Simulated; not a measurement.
# ErAgC: one candidate of a structure search, part 2 of 2

Where does this trial cell of ErAgC go when cell and atoms are let free?

DFT PBE, scalar-relativistic, plane waves, PAW; 4f electrons in the core of a trivalent norm-conserving potential.

## 4. Full relaxation

The end of the coarse run is made exact in the group found at a tolerance of 0.06 Å and reduced to its primitive cell.

File input.yaml:

```yaml
crystal:
  lattice:
    - [3.8595270923, 0.0, 0.0]
    - [-1.9297635461, 3.3424485085, 0.0]
    - [0.0, 0.0, 3.7538760335]
  atoms:
    - { symbol: Er, position: [0.0, 0.0, 0.0] }
    - { symbol: Ag, position: [0.3333333333, 0.6666666667, 0.5] }
    - { symbol: C, position: [0.6666666667, 0.3333333333, 0.5] }
basis:
  ecutwfc: 770
kpoints:
  mp_grid: { grid: [12, 12, 12] }
hamiltonian:
  xc: pbe
  pseudopotentials:
    kind: paw
    paw: { Er: "pseudopotentials/pbe/nc/lanthanide_3plus/Er.nc.paw" }
scf:
  occupations: { method: gaussian, width: 0.1 }
output:
  forces: true
  stress: true
  eigenvalues: true
  write_density: true
  write_potential: true
  elf: true
  volumetric_format: npy
relax:
  adjacent_minimum: "off"
  f_tol: 0.01
  max_steps: 80
  cell: { stress_tol: 0.05 }
```

Started as:

```
dft run input.yaml --threads 1 --pin off --max-ram 2560MiB --backend cpu --events-out ev --progress --plain --runs-dir out
```

What it wrote:

```text
Warning: RAYON_NUM_THREADS=1 ignored (pool sized by the plan → 1); use --threads N
Er: read from a norm-conserving record beside PAW files; such a site has no one-centre terms, and under a hybrid no exact exchange with its core (scaled_semilocal), whatever hamiltonian.pseudopotentials.frozen_core_exchange says
Engine: dft, aarch64-unknown-linux-gnu
Pseudopotentials: kind: paw
Pseudopotential: Er, nc, valence charge 11, recommended cutoff 761.918815 eV (normal), <dir>
Pseudopotential: Ag, paw, valence charge 19, recommended cutoff 420 eV (normal), Ag.paw
Pseudopotential: C, paw, valence charge 4, recommended cutoff 420 eV (normal), C.paw
Functional definition: PBE
  parameter kappa = 0.804
  parameter beta = 0.06672455060314922
  exchange = pbe_x(kappa = kappa, mu = beta*pi^2/3)
  correlation = pbe_c(beta = beta)
Crystal: 3 atoms, lattice volume = 48.426 Å³
Basis set: ecut = 770 eV, 2363 PW (Γ), exchange–correlation on 72×72×72 points (8 copies of the dense FFT grid, shifted against one another)
Bands: 21, of which v1, the nominal top of the filled ones, is band 17 counted from 1 (16 counted from 0)
Symmetry: 12 space group operations
Space group: P-6m2 (ITA 187), of the structure as read, at distance tolerance 3.6e-5 Å
k-points: 133 of 1728 (time reversal used)
Non-local potential: Er, projectors of the file, l = 0: 2, l = 1: 2, l = 2: 2, l = 3: 1
Non-local potential: Ag, projectors of the file, l = 0: 3, l = 1: 2, l = 2: 2, l = 3: 1
Non-local potential: C, projectors of the file, l = 0: 2, l = 1: 2, l = 2: 1
PAW form: soft (Blöchl's): semilocal exchange-correlation on the pseudo side does not see the compensation charge
PAW one-centre angular grid: Ag, 590 points (default); XC on 64 Gauss nodes
PAW one-centre angular grid: C, 110 points (default); XC on 64 Gauss nodes
Initial density: superposition of atomic densities (chi_scale 0.1, normalization cell, long waves kept (reshape's long-wave potential 0.00 eV rms))
Initial wavefunctions: pseudopotential atomic-orbital guess
Functional: x = pbe(κ = 0.804, μ = 0.2195149727645171), c = pbe(β = 0.06672455060314922)
SCF iter   1: F=—  HF=-9071.581112 eV  |F-HF|=—  |Δ(HF+E_count)|=         —  Δρ=1.57e-1  dr2=1.64e1  ethr=3.10e-3  ⟨swp⟩=4.2  Hψ=10626  notcnv=0
preconditioner: auto → Kerker (q_TF=auto, 2.572 Å⁻¹)  [metal: Δε(μ)=0.005 eV  Ē_g=12.030 eV  σ=0.100 eV  W_gap=0.03  n_scr=20 (ndim 8)  ℏωp=26.1 eV  f_vac=0.000  D(μ)=1.16/eV (n_scr^D=8)]
SCF iter   2: F=—  HF=-9068.742457 eV  |F-HF|=—  |Δ(HF+E_count)|=    2.84e0  Δρ=4.04e-2  dr2=3.83e-1  ethr=3.10e-3  ⟨swp⟩=3.0  Hψ=7061  notcnv=0  defer=12
SCF iter   3: F=—  HF=-9068.664509 eV  |F-HF|=—  |Δ(HF+E_count)|=   7.79e-2  Δρ=1.89e-2  dr2=1.26e-1  ethr=1.13e-3  ⟨swp⟩=2.0  Hψ=6485  notcnv=0  defer=9
SCF iter   4: F=—  HF=-9068.649350 eV  |F-HF|=—  |Δ(HF+E_count)|=   1.52e-2  Δρ=3.88e-3  dr2=1.10e-2  ethr=3.69e-4  ⟨swp⟩=2.0  Hψ=5600  notcnv=0  defer=9
SCF iter   5: F=—  HF=-9068.647482 eV  |F-HF|=—  |Δ(HF+E_count)|=   1.87e-3  Δρ=1.16e-3  dr2=8.42e-4  ethr=3.23e-5  ⟨swp⟩=1.7  Hψ=4165  notcnv=0  defer=9
SCF iter   6: F=—  HF=-9068.647376 eV  |F-HF|=—  |Δ(HF+E_count)|=   1.07e-4  Δρ=4.23e-4  dr2=1.15e-4  ethr=2.48e-6  ⟨swp⟩=1.9  Hψ=3948  notcnv=0  defer=9
SCF iter   7: F=—  HF=-9068.647363 eV  |F-HF|=—  |Δ(HF+E_count)|=   1.25e-5  Δρ=1.05e-4  dr2=8.21e-6  ethr=3.38e-7  ⟨swp⟩=2.6  Hψ=3733  notcnv=0  defer=9
SCF iter   8: F=—  HF=-9068.647360 eV  |F-HF|=—  |Δ(HF+E_count)|=   3.39e-6  Δρ=2.76e-5  dr2=3.69e-7  ethr=2.41e-8  ⟨swp⟩=2.0  Hψ=3956  notcnv=0  defer=9
SCF iter   9: F=-9068.647360 eV  HF=-9068.647360 eV  |F-HF|=5.60e-9  |Δ(HF+E_count)|=   4.85e-8  Δρ=5.34e-6  dr2=1.30e-8  ethr=2.94e-10  ⟨swp⟩=10.2  Hψ=20997  notcnv=0
SCF 1 converged in 9 iterations: F = -9068.647360 eV  dr2 = 1.30e-8
relax step   1: F+E_penalty+E_count = -9068.64735972 eV  Δ(F+E_penalty+E_count) = +0.000e0 eV  max|allowed force component| = 2.035e-16 eV/Å  Δτ_max = 0.0000 Å  P = +0.102 GPa  Ω = 48.426 Å³  (9 SCF iters, dr2 threshold 1.00e-7 eV, accepted)
Crystal: 3 atoms, lattice volume = 48.391 Å³
Initial density: handed on by an earlier stage of this run
Initial wavefunctions: those handed on with the density
iter 1 solved again at ethr=1.58e-7 eV; its pass at ethr=3.10e-3 eV (dr2=5.38e-5 eV) is discarded
SCF iter   1: F=—  HF=-9068.647465 eV  |F-HF|=—  |Δ(HF+E_count)|=         —  Δρ=2.46e-4  dr2=2.52e-5  ethr=1.58e-7  ⟨swp⟩=3.0  Hψ=15808  notcnv=0
preconditioner: auto → Kerker (q_TF=auto, 2.572 Å⁻¹)  [metal: Δε(μ)=0.015 eV  Ē_g=12.917 eV  σ=0.100 eV  W_gap=0.09  n_scr=20 (ndim 8)  ℏωp=26.2 eV  f_vac=0.000  D(μ)=1.14/eV (n_scr^D=8)]
SCF iter   2: F=—  HF=-9068.647461 eV  |F-HF|=—  |Δ(HF+E_count)|=   3.29e-6  Δρ=1.45e-4  dr2=9.82e-6  ethr=7.41e-8  ⟨swp⟩=1.4  Hψ=2855  notcnv=0
SCF iter   3: F=—  HF=-9068.647459 eV  |F-HF|=—  |Δ(HF+E_count)|=   2.35e-6  Δρ=4.06e-5  dr2=1.11e-6  ethr=2.89e-8  ⟨swp⟩=2.5  Hψ=4186  notcnv=0
SCF iter   4: F=-9068.647459 eV  HF=-9068.647459 eV  |F-HF|=2.99e-8  |Δ(HF+E_count)|=   2.15e-7  Δρ=1.42e-5  dr2=1.13e-7  ethr=4.28e-10  ⟨swp⟩=7.4  Hψ=19188  notcnv=0
SCF 2 converged in 4 iterations: F = -9068.647459 eV  dr2 = 1.13e-7
relax step   2: F+E_penalty+E_count = -9068.64745879 eV  Δ(F+E_penalty+E_count) = -9.907e-5 eV  max|allowed force component| = 1.850e-16 eV/Å  Δτ_max = 0.0000 Å  P = +0.105 GPa  Ω = 48.391 Å³  energy of the carried Pulay correction = +1.126e-6 eV  (4 SCF iters, dr2 threshold 1.46e-7 eV, accepted)
Crystal: 3 atoms, lattice volume = 48.444 Å³
iter 1 solved again at ethr=6.98e-8 eV; its pass at ethr=3.10e-3 eV (dr2=2.37e-5 eV) is discarded
SCF iter   1: F=—  HF=-9068.647493 eV  |F-HF|=—  |Δ(HF+E_count)|=         —  Δρ=1.78e-4  dr2=2.48e-5  ethr=6.98e-8  ⟨swp⟩=2.0  Hψ=15011  notcnv=0
preconditioner: auto → Kerker (q_TF=auto, 2.572 Å⁻¹)  [metal: Δε(μ)=0.016 eV  Ē_g=12.914 eV  σ=0.100 eV  W_gap=0.09  n_scr=20 (ndim 8)  ℏωp=26.1 eV  f_vac=0.000  D(μ)=1.13/eV (n_scr^D=8)]
SCF iter   2: F=—  HF=-9068.647488 eV  |F-HF|=—  |Δ(HF+E_count)|=   4.49e-6  Δρ=7.21e-5  dr2=2.98e-6  ethr=6.98e-8  ⟨swp⟩=2.0  Hψ=3862  notcnv=0
SCF iter   3: F=—  HF=-9068.647488 eV  |F-HF|=—  |Δ(HF+E_count)|=   7.71e-7  Δρ=3.59e-5  dr2=9.32e-7  ethr=8.77e-9  ⟨swp⟩=2.1  Hψ=4695  notcnv=0
SCF iter   4: F=-9068.647487 eV  HF=-9068.647487 eV  |F-HF|=2.19e-8  |Δ(HF+E_count)|=   2.85e-7  Δρ=9.51e-6  dr2=4.18e-8  ethr=2.55e-10  ⟨swp⟩=7.3  Hψ=19197  notcnv=0
SCF 3 converged in 4 iterations: F = -9068.647487 eV  dr2 = 4.18e-8
relax step   3: F+E_penalty+E_count = -9068.64748736 eV  Δ(F+E_penalty+E_count) = -2.857e-5 eV  max|allowed force component| = 1.172e-16 eV/Å  Δτ_max = 0.0000 Å  P = -0.007 GPa  Ω = 48.444 Å³  energy of the carried Pulay correction = -4.708e-7 eV  (4 SCF iters, dr2 threshold 8.66e-8 eV, accepted)
Initial wavefunctions: pseudopotential atomic-orbital guess (no wavefunctions were taken with the density)
iter 1 solved again at ethr=2.94e-8 eV; its pass at ethr=3.10e-3 eV (dr2=1.00e-5 eV) is discarded
SCF iter   1: F=—  HF=-9068.647478 eV  |F-HF|=—  |Δ(HF+E_count)|=         —  Δρ=2.09e-5  dr2=4.33e-8  ethr=2.94e-8  ⟨swp⟩=3.7  Hψ=19432  notcnv=0
preconditioner: auto → Kerker (q_TF=auto, 2.572 Å⁻¹)  [metal: Δε(μ)=0.016 eV  Ē_g=12.913 eV  σ=0.100 eV  W_gap=0.09  n_scr=20 (ndim 8)  ℏωp=26.1 eV  f_vac=0.000  D(μ)=1.13/eV (n_scr^D=8)]
SCF iter   2: F=—  HF=-9068.647488 eV  |F-HF|=—  |Δ(HF+E_count)|=   9.75e-6  Δρ=1.03e-5  dr2=1.17e-8  ethr=1.27e-10  ⟨swp⟩=2.3  Hψ=5081  notcnv=0
SCF iter   3: F=—  HF=-9068.647488 eV  |F-HF|=—  |Δ(HF+E_count)|=   3.40e-7  Δρ=3.22e-6  dr2=3.77e-9  ethr=3.44e-11  ⟨swp⟩=1.2  Hψ=2814  notcnv=0
SCF iter   4: F=—  HF=-9068.647488 eV  |F-HF|=—  |Δ(HF+E_count)|=   1.59e-8  Δρ=1.14e-6  dr2=2.50e-10  ethr=1.11e-11  ⟨swp⟩=2.7  Hψ=4731  notcnv=0
SCF iter   5: F=—  HF=-9068.647488 eV  |F-HF|=—  |Δ(HF+E_count)|=   4.13e-9  Δρ=2.80e-7  dr2=3.78e-11  ethr=1.00e-12  ⟨swp⟩=2.0  Hψ=3835  notcnv=0
SCF iter   6: F=-9068.647488 eV  HF=-9068.647488 eV  |F-HF|=0.00e0  |Δ(HF+E_count)|=  4.55e-11  Δρ=8.73e-8  dr2=4.78e-12  ethr=1.00e-12  ⟨swp⟩=5.7  Hψ=11740  notcnv=0
SCF 4 converged in 6 iterations: F = -9068.647488 eV  dr2 = 4.78e-12
relax step   4: F+E_penalty+E_count = -9068.64748788 eV  Δ(F+E_penalty+E_count) = -5.230e-7 eV  max|allowed force component| = 1.357e-16 eV/Å  Δτ_max = 0.0000 Å  P = -0.007 GPa  Ω = 48.444 Å³  stress off target by 7.29e-3 GPa  SCF on the basis re-selected at this cell (its energy is not comparable with the rows above)  (6 SCF iters)
basis re-selected at this cell: Δ(F+E_penalty+E_count) = -5.230e-7 eV, ΔP = +0.000 GPa vs the last step (what re-selecting the basis moved, of the pressure what is left beyond the Pulay correction that the steps carried, after the strain that the cell walked since its last selection, with what the two solves' SCF thresholds leave and, on support functions, any second-order correction that the steps lacked; it is no measure of the basis error at this ecutwfc). This SCF's stress stands 7.29e-3 GPa from its target on what of the cell is left free (relax.cell.stress_tol is 5.00e-2 GPa) and its largest allowed force component is 1.36e-16 eV/Å (relax.f_tol is 1.00e-2 eV/Å): within both
SCF converged after 6 iterations
Free energy (F): -9068.647488 eV
Harris-Foulkes:  -9068.647488 eV  (|F-HF|=0.00e0)
Internal energy: -9068.641823 eV  (E = F + TS)
E sigma→0 (E₀):  -9068.644655 eV
Entropy (-TS):   -0.005665 eV (-1.888 meV/atom)
Fermi energy:    14.265991 eV
--- Per-component energies (eV) ---
  E_band       = -377.555448
  E_kinetic    = 913.826505
  E_local      = -3343.111818  (includes V_loc(G=0)·N_el)
  E_nonlocal   = 96.949440
  E_hartree    = 1435.040604
  E_xc         = -547.105855
  E_vxc        = -503.045715  (∫ρ·V_xc dr)
  E_paw        = -3997.354997  (= ΣΔE_a)
  E_vpaw       = -412.255125  (= ΣTr[D̂ρ^β])
  E_aug_tail   = -0.000015  (compensation charges beyond the density's cutoff)
  E_ewald      = -3626.885687
  E_smearing   = -0.005665  (= −TS)
  E_closure    = 0.000000  (closes the sum)
  Σ components = -9068.647488   (vs F -9068.647488, Δ=0.00e0)
--- Forces (eV/Å), atoms counted from 1 ---
  atom   1  Er    -0.00000000     0.00000000     0.00000000
  atom   2  Ag     0.00000000    -0.00000000     0.00000000
  atom   3  C     -0.00000000     0.00000000     0.00000000
  max |Σ_I F_I| component: 3.70e-17 eV/Å
--- Stress (GPa, compression-positive) ---
       -0.007294      -0.000000       0.000000
       -0.000000      -0.007294       0.000000
        0.000000       0.000000      -0.006581
  P = ⅓ Tr σ = -0.0071 GPa (-0.071 kbar)
--- Band table (eV; the first three rows and the last of 133) ---
  k-point 0: bands = ["-78.7239", "-42.2285", "-42.1495", "-42.1495", "-36.5895", "-10.3912", "-10.3324", "-10.3324", "3.0602", "7.9157", "7.9157", "8.1219", "8.9451", "8.9451", "13.7819", "14.2385", "14.2385", "14.5861", "15.4158", "18.5516", "18.5516"]
  k-point 1: bands = ["-78.7239", "-42.2288", "-42.1495", "-42.1495", "-36.5889", "-10.4060", "-10.3313", "-10.3313", "3.1159", "7.8984", "7.8984", "8.1670", "8.9358", "8.9358", "13.3498", "14.3076", "14.3076", "14.7365", "15.7214", "18.0728", "18.0728"]
  k-point 2: bands = ["-78.7239", "-42.2295", "-42.1495", "-42.1495", "-36.5873", "-10.4464", "-10.3285", "-10.3285", "3.2719", "7.8550", "7.8550", "8.2989", "8.9053", "8.9053", "12.5390", "14.5113", "14.5113", "15.1151", "16.2295", "17.6090", "17.6090"]
  k-point 132: bands = ["-78.7238", "-42.2311", "-42.1518", "-42.1518", "-36.5748", "-10.5486", "-10.4510", "-10.4383", "4.4136", "8.4941", "8.5622", "8.5877", "8.9079", "9.9130", "10.3594", "11.9513", "12.7783", "14.1256", "18.2188", "19.1174", "19.9439"]
--- Relaxed structure (3 steps of the walk, 3 accepted, 1 SCFs on fresh bases) ---
  F+E_penalty+E_count = -9068.64748788 eV   max|allowed force component| = 1.357e-16 eV/Å   (the final SCF, on the basis selected at the relaxed cell)
  cell:  # Å, volume = 48.4444 Å³
    - [3.8637644975971717, -2.889919916295139e-11, 0.0]
    - [-1.9318822487735585, 3.3461182091740187, 0.0]
    - [0.0, 0.0, 3.747069264614271]
  atoms:
    - { symbol: Er, position: [-4.594605095164959e-34, -3.2011295835931003e-34, 0.0] }
    - { symbol: Ag, position: [0.3333333333333333, 0.6666666666666666, 0.49999999999999994] }
    - { symbol: C, position: [0.6666666666666666, 0.33333333333333326, 0.49999999999999994] }
```

It took 2.1 min on 1 thread of Arm Neoverse V2, shared host; peak memory 0.53 GiB.

Relaxation path:

| step | E - E(step 1) (eV/cell) | largest force component (eV/Å) | pressure (GPa) | volume (Å³) |
| --- | --- | --- | --- | --- |
| 1 | 0.0000 | 0.0000 | 0.10 | 48.43 |
| 2 | -0.0001 | 0.0000 | 0.10 | 48.39 |
| 3 | -0.0001 | 0.0000 | -0.01 | 48.44 |
| 4 | -0.0001 | 0.0000 | -0.01 | 48.44 |

Step 1 is the start. Step 4 repeats the geometry before it on a plane-wave basis chosen anew for that cell, so its energy need not be comparable with the rows above.

|  | before | after | change |
| --- | --- | --- | --- |
| a (Å) | 3.860 | 3.864 | +0.1 % |
| b (Å) | 3.860 | 3.864 | +0.1 % |
| c (Å) | 3.754 | 3.747 | -0.2 % |
| volume (Å³/atom) | 16.14 | 16.15 | 0.0 % |
| shortest distance (Å) | 2.228 | 2.231 | +0.1 % |
| space group (0.01 Å) | P-6m2 | P-6m2 | same |

Forces and stress were held to the start's 12 operations: a distortion of lower symmetry was not tested.

Density in a lattice plane of the grid's cell (edges 3.86 and 3.86 Å, at 0.500 of the third edge), which holds Ag and C.

Values in e/Å³, 12 rows by 12 columns:
```
 0.09  0.12  0.20  0.38  0.87  1.53  1.50  0.79  0.37  0.19  0.12  0.09
 0.12  0.20  0.47  1.59  4.71  6.53  4.41  1.46  0.42  0.19  0.13  0.11
 0.20  0.38  1.59  6.57 13.77 13.77  6.57  1.59  0.38  0.20  0.16  0.16
 0.32  0.87  4.71 13.77 19.23 13.64  4.41  0.90  0.33  0.27  0.27  0.27
 0.47  1.53  6.53 13.77 13.64  6.92  1.50  0.52  0.46  0.54  0.53  0.45
 0.56  1.50  4.41  6.57  4.41  1.50  0.56  0.63  0.92  1.09  0.92  0.63
 0.47  0.79  1.46  1.59  0.90  0.52  0.63  1.15  1.50  1.52  1.13  0.63
 0.32  0.37  0.42  0.38  0.33  0.46  0.92  1.50  1.59  1.52  0.93  0.46
 0.19  0.19  0.19  0.20  0.27  0.54  1.09  1.52  1.52  1.09  0.54  0.27
 0.12  0.12  0.13  0.16  0.27  0.53  0.92  1.13  0.93  0.54  0.28  0.16
 0.09  0.09  0.11  0.16  0.27  0.45  0.63  0.63  0.46  0.27  0.16  0.11
 0.07  0.09  0.12  0.20  0.32  0.47  0.56  0.47  0.32  0.19  0.12  0.09
```
Columns run along the first of these edges and rows up along the second, over one cell in 12 and 12 even steps from the bottom left corner. Atoms in the plane (fractional): Ag at (0.33, 0.67), C at (0.67, 0.33).

ELF in the same plane.

Ten even steps from ' ' (0.07) to '@' (0.84):
```
    ....::::::..........::........::::::..      
  ....::::::::::::----------::::::::::::..      
..::::::::::--====++++++++==--::::::::::........
::::::::::--==++**######**++--::::::::::::....::
::::::::--++**##%%%%%%##**++--::::::::::------::
::::::--==**##@@@@@@%%##**==--::::::--========--
::..::==++##%%@@@@@@%%**++--::::--==++******++==
::..--==**##%%@@@@%%##++--::::--++####%%####**==
::::--==**########**++--::::==**%%%%%%%%%%%%**==
::::--==++******++==--::::==##%%%%%%%%%%%%%%##==
::..::--========--::..::++%%%%%%##++++##%%%%##==
::..::::------::....--++%%%%##++::..--**%%%%##==
::..::::::::::..::--++%%%%##==..    --##%%%%**==
::::::::::::::::--++##%%%%**::    ::++%%%%##**==
::::::::::::::--++**%%%%%%**==--==**%%%%%%**++--
::::::::::::::==++##%%%%%%######%%%%%%%%##++--::
..........::--==++##%%%%@@@@@@@@%%%%##**++--::..
        ..::--==++**####%%%%%%%%##**++==--::..  
        ..::::--======++++++++======----::..    
      ....::::::::::::::::::::::::::::::....    
```
Columns run along the first of these edges and rows up along the second, over one cell in 24 and 20 even steps from the bottom left corner. Atoms in the plane (fractional): Ag at (0.33, 0.67), C at (0.67, 0.33).

Both are smooth fields of the valence electrons: close to the nuclei they are not physical.

Maxima of ELF outside the ion cores: 0.82 beside C, off the lines to its neighbours, 0.8 Å from C.

## 5. Summary of results

The summary covers parts 1 to 2. Changes of volume or cell count from the first structure of part 1.

```
                              quantity                                                                       value
symmetry at the end (tolerance 0.05 Å)                                                 space group P-6m2 (No. 187)
                     conventional cell  a = 3.864 Å, b = 3.864 Å, c = 3.747 Å, α = 90.00°, β = 90.00°, γ = 120.00°
                                volume                                                               16.15 Å³/atom
              energy over the elements                                                               +0.42 eV/atom
                       gap on the mesh                                                                none (metal)
```

In words: The space group P-6m2 (No. 187) is kept, and the volume per atom shrinks by 18.8 % from the first guess. With a positive formation energy it can't be a ground state. No finished test with a distortion of lower symmetry is shown, so the end may be a saddle point. The runs treat Er without spin-orbit coupling. The lanthanide's 4f electrons sit in the core of its potential, so it is trivalent by construction and shows no f bands or moments.

